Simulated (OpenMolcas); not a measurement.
# Cr⁴⁺ among point charges: CASSCF and CASPT2 levels and susceptibility, part 2 of 2

How does a field of 3 point charges split the states of Cr⁴⁺, and what χT follows?

OpenMolcas 26.06; ANO-RCC-VTZP, DKH2, active space 2 electrons in 5 orbitals (3d), orbitals: per spin and parity. Surroundings: 3 point charges of -1.6 e arranged as a planar triangle (D3h), 1.97 Å from the ion. Earlier steps stand in the parts before.

### 6 CASPT2: IPEA 0.25, imaginary shift 0.1 (closed shells correlated: 3s 3p)

Contents of a.inp:

```
>>> COPY JOB001 $Project.JobIph
&CASPT2
Multistate=10 1 2 3 4 5 6 7 8 9 10
NoMult
Frozen=5
IPEA=0.25
Imaginary=0.1
MaxIter=60
WThr=0.0 0.3 0.05
PrWF=0.5
NoMix
>>> COPY JOB002 $Project.JobIph
&CASPT2
Multistate=15 1 2 3 4 5 6 7 8 9 10 11 12 13 14 15
NoMult
Frozen=5
IPEA=0.25
Imaginary=0.1
MaxIter=60
WThr=0.0 0.3 0.05
PrWF=0.5
NoMix
```

On the command line:

```sh
OMP_NUM_THREADS=1 MOLCAS_MEM=1689 MOLCAS_PROJECT=a pymolcas a.inp > a.log
```

The log of the run:

```text
Orbital specifications:
      -----------------------

      Symmetry species                           1
                                                 a
      Frozen orbitals                            5
      Inactive orbitals                          4
      Active orbitals                            5
      Secondary orbitals                        45
      Deleted orbitals                           0
      Number of basis functions                 59
Type of calculation                        SS-CASPT2
      Fock operator                              state-specific
      IPEA shift                                 0.25
      Real shift                                 0.00
      Imaginary shift                            0.10
      The input orbitals will be transformed to quasi-canonical
Reference energy:       -1051.1761363807
      E2 (Non-variational):      -0.3000917341
      Shift correction:          -0.0000619236
      E2 (Variational):          -0.3001536577
      Total energy:           -1051.4762900383
      Residual norm:              0.0000001117
      Reference weight:           0.96176
      Contributions to the CASPT2 correlation energy
      Active & Virtual Only:         -0.0056483539
      One Inactive Excited:          -0.1099860898
      Two Inactive Excited:          -0.1844572903
Reference energy:       -1051.1724847104
      E2 (Non-variational):      -0.3021472865
      Shift correction:          -0.0000638951
      E2 (Variational):          -0.3022111816
      Total energy:           -1051.4746958920
      Residual norm:              0.0000002415
      Reference weight:           0.96113
      Contributions to the CASPT2 correlation energy
      Active & Virtual Only:         -0.0058447564
      One Inactive Excited:          -0.1111729932
      Two Inactive Excited:          -0.1851295369
::    CASPT2 Root  1     Total energy:  -1051.47629004
::    CASPT2 Root  2     Total energy:  -1051.47469589
::    CASPT2 Root  3     Total energy:  -1051.47469591
::    CASPT2 Root  4     Total energy:  -1051.46144729
::    CASPT2 Root  5     Total energy:  -1051.46142088
::    CASPT2 Root  6     Total energy:  -1051.46099453
::    CASPT2 Root  7     Total energy:  -1051.46098112
::    CASPT2 Root  8     Total energy:  -1051.40299873
::    CASPT2 Root  9     Total energy:  -1051.40299864
::    CASPT2 Root 10     Total energy:  -1051.36623138
Orbital specifications:
      -----------------------

      Symmetry species                           1
                                                 a
      Frozen orbitals                            5
      Inactive orbitals                          4
      Active orbitals                            5
      Secondary orbitals                        45
      Deleted orbitals                           0
      Number of basis functions                 59
Type of calculation                        SS-CASPT2
      Fock operator                              state-specific
      IPEA shift                                 0.25
      Real shift                                 0.00
      Imaginary shift                            0.10
      The input orbitals will be transformed to quasi-canonical
Reference energy:       -1051.1012774021
      E2 (Non-variational):      -0.3150170882
      Shift correction:          -0.0000719186
      E2 (Variational):          -0.3150890068
      Total energy:           -1051.4163664089
      Residual norm:              0.0000001794
      Reference weight:           0.95830
      Contributions to the CASPT2 correlation energy
      Active & Virtual Only:         -0.0135020223
      One Inactive Excited:          -0.1091372353
      Two Inactive Excited:          -0.1923778306
Reference energy:       -1051.1012774020
      E2 (Non-variational):      -0.3150487597
      Shift correction:          -0.0000718870
      E2 (Variational):          -0.3151206467
      Total energy:           -1051.4163980487
      Residual norm:              0.0000001759
      Reference weight:           0.95829
      Contributions to the CASPT2 correlation energy
      Active & Virtual Only:         -0.0134652761
      One Inactive Excited:          -0.1090793096
      Two Inactive Excited:          -0.1925041739
::    CASPT2 Root  1     Total energy:  -1051.41636641
::    CASPT2 Root  2     Total energy:  -1051.41639805
::    CASPT2 Root  3     Total energy:  -1051.41101578
::    CASPT2 Root  4     Total energy:  -1051.41101581
::    CASPT2 Root  5     Total energy:  -1051.40639607
::    CASPT2 Root  6     Total energy:  -1051.38475137
::    CASPT2 Root  7     Total energy:  -1051.38106876
::    CASPT2 Root  8     Total energy:  -1051.38106877
::    CASPT2 Root  9     Total energy:  -1051.37405721
::    CASPT2 Root 10     Total energy:  -1051.37423965
::    CASPT2 Root 11     Total energy:  -1051.36056415
::    CASPT2 Root 12     Total energy:  -1051.36056332
::    CASPT2 Root 13     Total energy:  -1051.33105137
::    CASPT2 Root 14     Total energy:  -1051.33105821
::    CASPT2 Root 15     Total energy:  -1051.22642611
```

This run took 5.6 s in all on 1 thread, shared host.

SS-CASPT2: lowest energy less the reference's lowest, -0.3002 hartree; reference weights 0.953 to 0.962.

Spin-free states, with their symmetry labels:

| state | degeneracy | E (cm-1) | free-ion L (%) |
| --- | --- | --- | --- |
| 3A2 | 1 | 0 | F (97) |
| 3E | 2 | 350 | F (97) |
| 3E | 2 | 3261 | F (100) |
| 3A2 | 1 | 3357 | F (100) |
| 3A1 | 1 | 3360 | F (100) |
| 1E | 2 | 13148 | D (93) |
| 1E | 2 | 14326 | D (82) |
| 1A1 | 1 | 15340 | D (78) |
| 3E | 2 | 16086 | P (97) |
| 1A1 | 1 | 20090 | G (79) |
| 1E | 2 | 20899 | G (82) |
| 1E | 2 | 22417 | G (93) |
| 3A2 | 1 | 24155 | P (97) |
| 1A1 | 1 | 25399 | G (100) |
| 1A2 | 1 | 25399 | G (100) |
| 1E | 2 | 31875 | G (100) |
| 1A1 | 1 | 54839 | S (98) |

With spin-orbit coupling:

```tsv
E (cm-1)	Degeneracy	Label	2S+1	g
0	1	A1	3	
210	2	E	3	0.00 0.00 3.35
670	1	A2	3	
940	2	E	3	0.00 0.00 5.97
1040	2	E	3	0.00 0.00 2.61
1130	1	A1	3	
3190	2	E	3	0.00 0.00 2.39
3450	2	E	3	0.00 0.00 0.03
3650	1	A1	3	
3650	1	A2	3	
3920	2	E	3	0.00 0.00 3.64
4250	1	A1	3	
4250	1	A2	3	
4330	2	E	3	0.00 0.00 10.00
13600	2	E	1	0.00 0.00 4.03
14760	2	E	1	0.00 0.00 2.00
15750	1	A1	1	
16400	1	A2	3	
16450	1	A1	3	
16610	2	E	3	0.00 0.00 2.00
16780	2	E	3	0.00 0.00 5.97
20570	1	A1	1	
21390	2	E	1	0.00 0.00 2.00
22910	2	E	1	0.00 0.00 4.00
```

Powder χT (cm³ K/mol): 0.00 at 2 K, 0.00 at 5 K, 0.01 at 10 K, 0.01 at 20 K, 0.04 at 50 K, 0.11 at 100 K, 0.22 at 150 K, 0.33 at 200 K, 0.44 at 250 K, 0.54 at 300 K.

### 7 The methods side by side

A. CASSCF
B. SS-CASPT2, IPEA 0.25, imaginary shift 0.1 (closed shells correlated: 3s 3p)

| method | ground state | first state of that spin (cm-1) | first gap with spin-orbit (cm-1) | χT at 300 K |
| --- | --- | --- | --- | --- |
| A | 3A2 | 3E 801.4 | 157.1 | 0.60 |
| B | 3A2 | 3E 349.9 | 207.3 | 0.54 |

### 8 What came out

The summary covers parts 1 to 2.

```
                                            quantity                                                                        value
                                              method  SS-CASPT2, IPEA 0.25, imaginary shift 0.1 (closed shells correlated: 3s 3p)
                              spin-free ground state                                              3A2, 1-fold in its orbital part
first state of the same spin within the active space                                                               3E at 350 cm⁻¹
                                        lowest level                                                                    1-fold A1
                                          next level                                                                   207.3 cm⁻¹
                                         χT at 300 K                                                               0.54 cm³ K/mol
                           effective moment at 300 K                                                                      2.08 μB
```

Cost by method:

| method | time of its own steps | time with the reference |
| --- | --- | --- |
| A. CASSCF | 6.4 s | 6.4 s |
| B. SS-CASPT2, IPEA 0.25, imaginary shift 0.1, +3s 3p | 5.6 s | 12 s |

Times are of one thread on a shared host.

What this shows: The spin-free ground state (3A2) comes to 97 % from free-ion F terms and keeps the highest spin of the shell. χT at 300 K is 0.54, against 1.00 cm³ K/mol for the spin alone, so spin-orbit coupling lowers it. CASPT2 does not keep the components of a term degenerate, and the means are used. The field of point charges can differ much from that of real complexes. This is an electrostatic model: the charges have no orbitals.
